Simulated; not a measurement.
# ZrSiH₃+ (singlet): PBE, r2SCAN, PBE0, B3LYP, wB97M-V, B2PLYP, PBE-QIDH, RKS PBE0 over vertical gaps between states and displaced geometries, def2-SVP, part 2 of 3

Gaussian basis; def2-SVP, all electrons in the functionals, frozen cores in the correlation of double hybrids and RPA.

### Step 14. B3LYP, charge 1, singlet

in.yaml

```yaml
crystal:
  periodic: [false, false, false]
  atoms:
    - {symbol: Zr, position_ang: [-0.008859, 0.000000, 0.583581]}
    - {symbol: Si, position_ang: [0.095132, 0.000000, -1.723166]}
    - {symbol: H, position_ang: [-0.699272, -1.153566, -0.851546]}
    - {symbol: H, position_ang: [-0.699271, 1.153566, -0.851546]}
    - {symbol: H, position_ang: [-0.450481, 0.000000, -3.099406]}
basis:
  gaussian: {orbitals: def2-SVP}
total_charge: 1
magnetization: {spin_polarized: true, initial_magnetization: 0}
hamiltonian: {xc: {name: B3LYP}}
```

Run with:

```bash
$ dft run in.yaml --threads 1 --pin off --events-out ev --progress --plain --max-ram 2393MiB
```

Output, cut to the lines that bear on the results:

```text
Functional definition: B3LYP
  name "B3LYP"
  cite "Stephens, Devlin, Chabalowski & Frisch, J. Phys. Chem. 98, 11623 (1994) doi:10.1021/j100096a001"
  cite "Becke, Phys. Rev. A 38, 3098 (1988) doi:10.1103/PhysRevA.38.3098"
  cite "Lee, Yang & Parr, Phys. Rev. B 37, 785 (1988) doi:10.1103/PhysRevB.37.785"
  cite "Vosko, Wilk & Nusair, Can. J. Phys. 58, 1200 (1980) doi:10.1139/p80-159"
[...]
653 factors; integrals over basis functions are off by at most 1.1e-3 eV
[...]
mean field -9194.91761982 eV, -337.9069899894 hartree, gradient 5.5e-6 eV, S^2 0.879558; 8 other end points of the search recorded, 0 dependent functions left out
reference -9194.91785906 eV, -337.9069987813 hartree; 14, 14 occupied and 50, 50 virtual orbitals, 653 factors
Total energy: -9194.91785906 eV, -337.9069987813 hartree
```

Run time: 13 s. Hardware: 1 thread of AMD EPYC 7B13, shared host.

From the report: ⟨S²⟩ of the determinant 0.880 (pure singlet: 0.00). The determinant of B3LYP (⟨S²⟩ 0.88) is far from a pure spin state, so its energy mixes those of several spin states; that is harmless only where they are near-degenerate.

### Step 15. B3LYP, charge 1, triplet

Edit in.yaml of step 14 so:

```diff
@@ -11,3 +11,3 @@
 total_charge: 1
-magnetization: {spin_polarized: true, initial_magnetization: 0}
+magnetization: {spin_polarized: true, initial_magnetization: 2}
 hamiltonian: {xc: {name: B3LYP}}
```

Launched as before.

Output, cut to the lines that bear on the results:

```text
Functional definition: B3LYP
  name "B3LYP"
  cite "Stephens, Devlin, Chabalowski & Frisch, J. Phys. Chem. 98, 11623 (1994) doi:10.1021/j100096a001"
  cite "Becke, Phys. Rev. A 38, 3098 (1988) doi:10.1103/PhysRevA.38.3098"
  cite "Lee, Yang & Parr, Phys. Rev. B 37, 785 (1988) doi:10.1103/PhysRevB.37.785"
  cite "Vosko, Wilk & Nusair, Can. J. Phys. 58, 1200 (1980) doi:10.1139/p80-159"
[...]
653 factors; integrals over basis functions are off by at most 1.1e-3 eV
[...]
mean field -9194.99771148 eV, -337.9099333036 hartree, gradient 4.5e-6 eV, S^2 2.006156; 5 other end points of the search recorded, 0 dependent functions left out
reference -9194.99795175 eV, -337.9099421332 hartree; 15, 13 occupied and 49, 51 virtual orbitals, 653 factors
Total energy: -9194.99795175 eV, -337.9099421332 hartree
```

Run time: 7.5 s. Hardware: 1 thread of AMD EPYC 7B13, shared host.

From the report: ⟨S²⟩ of the determinant 2.006 (pure triplet: 2.00).

From charge 1, singlet: -7.7 kJ/mol.

### Step 16. B3LYP, displaced geometry v1

in.yaml

```yaml
crystal:
  periodic: [false, false, false]
  atoms:
    - {symbol: Zr, position_ang: [-0.007790, 0.003541, 0.587404]}
    - {symbol: Si, position_ang: [0.095368, -0.012602, -1.730496]}
    - {symbol: H, position_ang: [-0.651072, -1.106858, -0.901490]}
    - {symbol: H, position_ang: [-0.753848, 1.137460, -0.871687]}
    - {symbol: H, position_ang: [-0.547442, 0.000073, -3.171037]}
basis:
  gaussian: {orbitals: def2-SVP}
total_charge: 1
magnetization: {spin_polarized: true, initial_magnetization: 0}
hamiltonian: {xc: {name: B3LYP}}
```

Same command.

Output, cut to the lines that bear on the results:

```text
Functional definition: B3LYP
  name "B3LYP"
  cite "Stephens, Devlin, Chabalowski & Frisch, J. Phys. Chem. 98, 11623 (1994) doi:10.1021/j100096a001"
  cite "Becke, Phys. Rev. A 38, 3098 (1988) doi:10.1103/PhysRevA.38.3098"
  cite "Lee, Yang & Parr, Phys. Rev. B 37, 785 (1988) doi:10.1103/PhysRevB.37.785"
  cite "Vosko, Wilk & Nusair, Can. J. Phys. 58, 1200 (1980) doi:10.1139/p80-159"
[...]
654 factors; integrals over basis functions are off by at most 1.0e-3 eV
[...]
mean field -9194.84980053 eV, -337.9044976766 hartree, gradient 8.3e-6 eV, S^2 0.897676; 9 other end points of the search recorded, 0 dependent functions left out
reference -9194.85003937 eV, -337.9045064535 hartree; 14, 14 occupied and 50, 50 virtual orbitals, 654 factors
Total energy: -9194.85003937 eV, -337.9045064535 hartree
```

Run time: 12 s. Hardware: 1 thread of AMD EPYC 7B13, shared host.

From the report: ⟨S²⟩ of the determinant 0.898 (pure singlet: 0.00). The determinant of B3LYP (⟨S²⟩ 0.90) is far from a pure spin state, so its energy mixes those of several spin states; that is harmless only where they are near-degenerate.

From charge 1, singlet: +6.5 kJ/mol.

### Step 17. B3LYP, displaced geometry v2

in.yaml

```yaml
crystal:
  periodic: [false, false, false]
  atoms:
    - {symbol: Zr, position_ang: [0.030654, -0.000260, 0.581383]}
    - {symbol: Si, position_ang: [-0.030229, 0.008114, -1.713771]}
    - {symbol: H, position_ang: [-0.748012, -1.177876, -0.850331]}
    - {symbol: H, position_ang: [-0.664903, 1.073987, -0.832117]}
    - {symbol: H, position_ang: [-0.519171, -0.098712, -3.182860]}
basis:
  gaussian: {orbitals: def2-SVP}
total_charge: 1
magnetization: {spin_polarized: true, initial_magnetization: 0}
hamiltonian: {xc: {name: B3LYP}}
```

Launched as before.

Output, cut to the lines that bear on the results:

```text
Functional definition: B3LYP
  name "B3LYP"
  cite "Stephens, Devlin, Chabalowski & Frisch, J. Phys. Chem. 98, 11623 (1994) doi:10.1021/j100096a001"
  cite "Becke, Phys. Rev. A 38, 3098 (1988) doi:10.1103/PhysRevA.38.3098"
  cite "Lee, Yang & Parr, Phys. Rev. B 37, 785 (1988) doi:10.1103/PhysRevB.37.785"
  cite "Vosko, Wilk & Nusair, Can. J. Phys. 58, 1200 (1980) doi:10.1139/p80-159"
[...]
652 factors; integrals over basis functions are off by at most 1.1e-3 eV
[...]
mean field -9194.74071857 eV, -337.9004889885 hartree, gradient 1.2e-6 eV, S^2 0.873567; 9 other end points of the search recorded, 0 dependent functions left out
reference -9194.74095720 eV, -337.9004977579 hartree; 14, 14 occupied and 50, 50 virtual orbitals, 652 factors
Total energy: -9194.74095720 eV, -337.9004977579 hartree
```

Run time: 13 s. Hardware: 1 thread of AMD EPYC 7B13, shared host.

From the report: ⟨S²⟩ of the determinant 0.874 (pure singlet: 0.00). The determinant of B3LYP (⟨S²⟩ 0.87) is far from a pure spin state, so its energy mixes those of several spin states; that is harmless only where they are near-degenerate.

From charge 1, singlet: +17.1 kJ/mol.

### Step 18. wB97M-V, charge 1, singlet

in.yaml

```yaml
crystal:
  periodic: [false, false, false]
  atoms:
    - {symbol: Zr, position_ang: [-0.008859, 0.000000, 0.583581]}
    - {symbol: Si, position_ang: [0.095132, 0.000000, -1.723166]}
    - {symbol: H, position_ang: [-0.699272, -1.153566, -0.851546]}
    - {symbol: H, position_ang: [-0.699271, 1.153566, -0.851546]}
    - {symbol: H, position_ang: [-0.450481, 0.000000, -3.099406]}
basis:
  gaussian: {orbitals: def2-SVP}
total_charge: 1
magnetization: {spin_polarized: true, initial_magnetization: 0}
hamiltonian: {xc: {name: wB97M-V}}
output: {orbitals: {seedname: orbitals}}
```

Same command.

Output, cut to the lines that bear on the results:

```text
Functional definition: wB97M-V
  name "wB97M-V"
  cite "Mardirossian & Head-Gordon, J. Chem. Phys. 144, 214110 (2016) doi:10.1063/1.4952647"
  cite "Becke, J. Chem. Phys. 107, 8554 (1997) doi:10.1063/1.475007"
  cite "Vydrov & Van Voorhis, J. Chem. Phys. 133, 244103 (2010) doi:10.1063/1.3521275"
  # Of w^i u^j: cxij and so on, Table III.
[...]
  gx(w, u) = 1 - cx + cx01*u + cx10*w
[...]
653 factors; integrals over basis functions are off by at most 1.1e-3 eV
219 factors; integrals over basis functions are off by at most 2.5e-5 eV
[...]
mean field -9190.72939597 eV, -337.7530756018 hartree, gradient 3.8e-6 eV, S^2 0.737110; 9 other end points of the search recorded, 0 dependent functions left out
reference -9190.72945744 eV, -337.7530778608 hartree; 14, 14 occupied and 50, 50 virtual orbitals, 653 factors
Total energy: -9190.72945744 eV, -337.7530778608 hartree
```

It took 49 s on 1 thread of AMD EPYC 7B13, shared host; peak memory 0.37 GiB.

From the report: ⟨S²⟩ of the determinant 0.737 (pure singlet: 0.00). The determinant of wB97M-V (⟨S²⟩ 0.74) is far from a pure spin state, so its energy mixes those of several spin states; that is harmless only where they are near-degenerate.

### Step 19. wB97M-V, charge 1, triplet

Edit in.yaml of step 18 so:

```diff
@@ -11,3 +11,3 @@
 total_charge: 1
-magnetization: {spin_polarized: true, initial_magnetization: 0}
+magnetization: {spin_polarized: true, initial_magnetization: 2}
 hamiltonian: {xc: {name: wB97M-V}}
```

Same command.

Output, cut to the lines that bear on the results:

```text
Functional definition: wB97M-V
  name "wB97M-V"
  cite "Mardirossian & Head-Gordon, J. Chem. Phys. 144, 214110 (2016) doi:10.1063/1.4952647"
  cite "Becke, J. Chem. Phys. 107, 8554 (1997) doi:10.1063/1.475007"
  cite "Vydrov & Van Voorhis, J. Chem. Phys. 133, 244103 (2010) doi:10.1063/1.3521275"
  # Of w^i u^j: cxij and so on, Table III.
[...]
  gx(w, u) = 1 - cx + cx01*u + cx10*w
[...]
653 factors; integrals over basis functions are off by at most 1.1e-3 eV
219 factors; integrals over basis functions are off by at most 2.5e-5 eV
[...]
mean field -9190.78278430 eV, -337.7550375868 hartree, gradient 5.7e-6 eV, S^2 2.008919; 5 other end points of the search recorded, 0 dependent functions left out
reference -9190.78284511 eV, -337.7550398214 hartree; 15, 13 occupied and 49, 51 virtual orbitals, 653 factors
Total energy: -9190.78284511 eV, -337.7550398214 hartree
```

It took 29 s on 1 thread of AMD EPYC 7B13, shared host; peak memory 0.36 GiB.

From the report: ⟨S²⟩ of the determinant 2.009 (pure triplet: 2.00).

From charge 1, singlet: -5.2 kJ/mol.

### Step 20. wB97M-V, displaced geometry v1

in.yaml

```yaml
crystal:
  periodic: [false, false, false]
  atoms:
    - {symbol: Zr, position_ang: [-0.007790, 0.003541, 0.587404]}
    - {symbol: Si, position_ang: [0.095368, -0.012602, -1.730496]}
    - {symbol: H, position_ang: [-0.651072, -1.106858, -0.901490]}
    - {symbol: H, position_ang: [-0.753848, 1.137460, -0.871687]}
    - {symbol: H, position_ang: [-0.547442, 0.000073, -3.171037]}
basis:
  gaussian: {orbitals: def2-SVP}
total_charge: 1
magnetization: {spin_polarized: true, initial_magnetization: 0}
hamiltonian: {xc: {name: wB97M-V}}
output: {orbitals: {seedname: orbitals}}
```

Same command.

Output, cut to the lines that bear on the results:

```text
Functional definition: wB97M-V
  name "wB97M-V"
  cite "Mardirossian & Head-Gordon, J. Chem. Phys. 144, 214110 (2016) doi:10.1063/1.4952647"
  cite "Becke, J. Chem. Phys. 107, 8554 (1997) doi:10.1063/1.475007"
  cite "Vydrov & Van Voorhis, J. Chem. Phys. 133, 244103 (2010) doi:10.1063/1.3521275"
  # Of w^i u^j: cxij and so on, Table III.
[...]
  gx(w, u) = 1 - cx + cx01*u + cx10*w
[...]
654 factors; integrals over basis functions are off by at most 1.0e-3 eV
219 factors; integrals over basis functions are off by at most 2.6e-5 eV
[...]
mean field -9190.64400218 eV, -337.7499374380 hartree, gradient 2.9e-6 eV, S^2 0.772145; 9 other end points of the search recorded, 0 dependent functions left out
reference -9190.64406355 eV, -337.7499396933 hartree; 14, 14 occupied and 50, 50 virtual orbitals, 654 factors
Total energy: -9190.64406355 eV, -337.7499396933 hartree
```

Wall time 50 s (1 thread of AMD EPYC 7B13, shared host); peak memory 0.37 GiB.

From the report: ⟨S²⟩ of the determinant 0.772 (pure singlet: 0.00). The determinant of wB97M-V (⟨S²⟩ 0.77) is far from a pure spin state, so its energy mixes those of several spin states; that is harmless only where they are near-degenerate.

From charge 1, singlet: +8.2 kJ/mol.

### Step 21. wB97M-V, displaced geometry v2

in.yaml

```yaml
crystal:
  periodic: [false, false, false]
  atoms:
    - {symbol: Zr, position_ang: [0.030654, -0.000260, 0.581383]}
    - {symbol: Si, position_ang: [-0.030229, 0.008114, -1.713771]}
    - {symbol: H, position_ang: [-0.748012, -1.177876, -0.850331]}
    - {symbol: H, position_ang: [-0.664903, 1.073987, -0.832117]}
    - {symbol: H, position_ang: [-0.519171, -0.098712, -3.182860]}
basis:
  gaussian: {orbitals: def2-SVP}
total_charge: 1
magnetization: {spin_polarized: true, initial_magnetization: 0}
hamiltonian: {xc: {name: wB97M-V}}
output: {forces: true, orbitals: {seedname: orbitals}}
```

Launched as before.

Output:

```text
Functional definition: wB97M-V
  name "wB97M-V"
  cite "Mardirossian & Head-Gordon, J. Chem. Phys. 144, 214110 (2016) doi:10.1063/1.4952647"
  cite "Becke, J. Chem. Phys. 107, 8554 (1997) doi:10.1063/1.475007"
  cite "Vydrov & Van Voorhis, J. Chem. Phys. 133, 244103 (2010) doi:10.1063/1.3521275"
  # Of w^i u^j: cxij and so on, Table III.
  parameter omega = 0.3/bohr
  parameter cx = 0.15
  parameter cx01 = 1.007
  parameter cx10 = 0.259
  parameter css00 = 0.443
  parameter css04 = -1.437
  parameter css10 = -4.535
  parameter css20 = -3.390
  parameter css43 = 4.278
  parameter cos00 = 1.000
  parameter cos10 = 1.358
  parameter cos20 = 2.924
  parameter cos21 = -8.812
  parameter cos60 = -1.390
  parameter cos61 = 9.142
  parameter b = 6.0
  parameter c = 0.01
  gx(w, u) = 1 - cx + cx01*u + cx10*w
  gss(w, u) = css00 + css04*u^4 + css10*w + css20*w^2 + css43*w^4*u^3
  gos(w, u) = cos00 + cos10*w + (cos20 + cos21*u)*w^2 + (cos60 + cos61*u)*w^6
  exchange = spin_sum(e_x_unif_sr(omega)*gx(b97_w, b97_u_x)) + cx*exact_x_sr(omega) + exact_x_lr(omega)
  correlation = spin_sum(e_c_pw_mod_same_spin*gss(b97_w, b97_u_same))
      + integral(e_c_pw_mod_opposite_spin*gos(b97_w_opposite, b97_u_opposite)) + vv10(b, c)
652 factors; integrals over basis functions are off by at most 1.1e-3 eV
219 factors; integrals over basis functions are off by at most 2.6e-5 eV
mean field evaluation 1: about -9187.1946 eV, gradient 2.2e1 eV
mean field evaluation 2: about -9188.5596 eV, gradient 1.7e1 eV
mean field evaluation 4: about -9190.3185 eV, gradient 1.5e0 eV
mean field evaluation 8: about -9190.3835 eV, gradient 1.2e-1 eV
mean field evaluation 16: about -9190.3851 eV, gradient 1.0e-2 eV
mean field evaluation 32: about -9190.4418 eV, gradient 4.9e-1 eV
mean field evaluation 64: about -9189.7517 eV, gradient 5.5e0 eV
mean field -9190.54776937 eV, -337.7464009475 hartree, gradient 3.1e-7 eV, S^2 0.727076; 9 other end points of the search recorded, 0 dependent functions left out
the calculation of the forces begins
reference -9190.54783047 eV, -337.7464031928 hartree; 14, 14 occupied and 50, 50 virtual orbitals, 652 factors
Total energy: -9190.54783047 eV, -337.7464031928 hartree
Atom 0 at     0.030654    -0.000260     0.581383 Å, force     0.341425    -0.366788     1.236007 eV/Å
Atom 1 at    -0.030229     0.008114    -1.713771 Å, force     0.629563    -1.204132    -2.538581 eV/Å
Atom 2 at    -0.748012    -1.177876    -0.850331 Å, force    -0.125357     0.319702     0.014618 eV/Å
Atom 3 at    -0.664903     1.073987    -0.832117 Å, force    -1.059706     0.981165     0.057816 eV/Å
Atom 4 at    -0.519171    -0.098712    -3.182860 Å, force     0.214074     0.270052     1.230140 eV/Å
Dipole moment:     0.043333     0.035774     0.573629 e Å
```

It took 60 s on 1 thread of AMD EPYC 7B13, shared host; peak memory 0.37 GiB.

From the report: ⟨S²⟩ of the determinant 0.727 (pure singlet: 0.00). The determinant of wB97M-V (⟨S²⟩ 0.73) is far from a pure spin state, so its energy mixes those of several spin states; that is harmless only where they are near-degenerate.

From charge 1, singlet: +17.5 kJ/mol.

### Step 22. B2PLYP, charge 1, singlet

in.yaml

```yaml
crystal:
  periodic: [false, false, false]
  atoms:
    - {symbol: Zr, position_ang: [-0.008859, 0.000000, 0.583581]}
    - {symbol: Si, position_ang: [0.095132, 0.000000, -1.723166]}
    - {symbol: H, position_ang: [-0.699272, -1.153566, -0.851546]}
    - {symbol: H, position_ang: [-0.699271, 1.153566, -0.851546]}
    - {symbol: H, position_ang: [-0.450481, 0.000000, -3.099406]}
basis:
  gaussian: {orbitals: def2-SVP}
total_charge: 1
magnetization: {spin_polarized: true, initial_magnetization: 0}
hamiltonian: {xc: {name: B2PLYP}}
correlation: {electrons: outside_noble_gas}
```

Launched as before.

Output, cut to the lines that bear on the results:

```text
Functional definition: B2PLYP
  name "B2PLYP"
  cite "Grimme, J. Chem. Phys. 124, 034108 (2006) doi:10.1063/1.2148954"
  cite "Becke, Phys. Rev. A 38, 3098 (1988) doi:10.1103/PhysRevA.38.3098"
  cite "Lee, Yang & Parr, Phys. Rev. B 37, 785 (1988) doi:10.1103/PhysRevB.37.785"
[...]
653 factors; integrals over basis functions are off by at most 1.1e-3 eV
[...]
mean field -9184.27975761 eV, -337.5160557637 hartree, gradient 5.4e-6 eV, S^2 0.919689; 10 other end points of the search recorded, 0 dependent functions left out
9 core orbitals not correlated: weight in the atoms' cores, before any rotation towards them, 0.997 or more for the frozen orbitals, at most 0.002 for the correlated occupied ones
reference -9184.27990784 eV, -337.5160612846 hartree; 5, 5 occupied and 50, 50 virtual orbitals, 653 factors
second order -5.79268500 eV of doubles, -0.00000000 eV of singles
Total energy: -9185.84393279 eV, -337.5735381414 hartree
```

It took 17 s on 1 thread of AMD EPYC 7B13, shared host.

From the report: ⟨S²⟩ of the determinant 0.920 (pure singlet: 0.00). The determinant of B2PLYP (⟨S²⟩ 0.92) is far from a pure spin state, so its energy mixes those of several spin states; that is harmless only where they are near-degenerate.

### Step 23. B2PLYP, charge 1, triplet

Edit in.yaml of step 22 so:

```diff
@@ -11,3 +11,3 @@
 total_charge: 1
-magnetization: {spin_polarized: true, initial_magnetization: 0}
+magnetization: {spin_polarized: true, initial_magnetization: 2}
 hamiltonian: {xc: {name: B2PLYP}}
```

Launched as before.

Output, cut to the lines that bear on the results:

```text
Functional definition: B2PLYP
  name "B2PLYP"
  cite "Grimme, J. Chem. Phys. 124, 034108 (2006) doi:10.1063/1.2148954"
  cite "Becke, Phys. Rev. A 38, 3098 (1988) doi:10.1103/PhysRevA.38.3098"
  cite "Lee, Yang & Parr, Phys. Rev. B 37, 785 (1988) doi:10.1103/PhysRevB.37.785"
[...]
653 factors; integrals over basis functions are off by at most 1.1e-3 eV
[...]
mean field -9184.44194186 eV, -337.5220159250 hartree, gradient 7.9e-6 eV, S^2 2.012952; 6 other end points of the search recorded, 0 dependent functions left out
9 core orbitals not correlated: weight in the atoms' cores, before any rotation towards them, 0.996 or more for the frozen orbitals, at most 0.002 for the correlated occupied ones
reference -9184.44209243 eV, -337.5220214585 hartree; 6, 4 occupied and 49, 51 virtual orbitals, 653 factors
second order -5.58088427 eV of doubles, -0.00000000 eV of singles
Total energy: -9185.94893119 eV, -337.5773967613 hartree
```

Run time: 9 s. Hardware: 1 thread of AMD EPYC 7B13, shared host.

From the report: ⟨S²⟩ of the determinant 2.013 (pure triplet: 2.00).

From charge 1, singlet: -10.1 kJ/mol.

### Step 24. B2PLYP, displaced geometry v1

in.yaml

```yaml
crystal:
  periodic: [false, false, false]
  atoms:
    - {symbol: Zr, position_ang: [-0.007790, 0.003541, 0.587404]}
    - {symbol: Si, position_ang: [0.095368, -0.012602, -1.730496]}
    - {symbol: H, position_ang: [-0.651072, -1.106858, -0.901490]}
    - {symbol: H, position_ang: [-0.753848, 1.137460, -0.871687]}
    - {symbol: H, position_ang: [-0.547442, 0.000073, -3.171037]}
basis:
  gaussian: {orbitals: def2-SVP}
total_charge: 1
magnetization: {spin_polarized: true, initial_magnetization: 0}
hamiltonian: {xc: {name: B2PLYP}}
correlation: {electrons: outside_noble_gas}
```

Launched as before.

Output, cut to the lines that bear on the results:

```text
Functional definition: B2PLYP
  name "B2PLYP"
  cite "Grimme, J. Chem. Phys. 124, 034108 (2006) doi:10.1063/1.2148954"
  cite "Becke, Phys. Rev. A 38, 3098 (1988) doi:10.1103/PhysRevA.38.3098"
  cite "Lee, Yang & Parr, Phys. Rev. B 37, 785 (1988) doi:10.1103/PhysRevB.37.785"
[...]
654 factors; integrals over basis functions are off by at most 1.0e-3 eV
[...]
mean field -9184.20910777 eV, -337.5134594300 hartree, gradient 2.6e-6 eV, S^2 0.934144; 9 other end points of the search recorded, 0 dependent functions left out
9 core orbitals not correlated: weight in the atoms' cores, before any rotation towards them, 0.997 or more for the frozen orbitals, at most 0.002 for the correlated occupied ones
reference -9184.20925800 eV, -337.5134649508 hartree; 5, 5 occupied and 50, 50 virtual orbitals, 654 factors
second order -5.77550767 eV of doubles, -0.00000000 eV of singles
Total energy: -9185.76864507 eV, -337.5707713686 hartree
```

It took 17 s on 1 thread of AMD EPYC 7B13, shared host.

From the report: ⟨S²⟩ of the determinant 0.934 (pure singlet: 0.00). The determinant of B2PLYP (⟨S²⟩ 0.93) is far from a pure spin state, so its energy mixes those of several spin states; that is harmless only where they are near-degenerate.

From charge 1, singlet: +7.3 kJ/mol.

(Continued in part 3 of 3.)
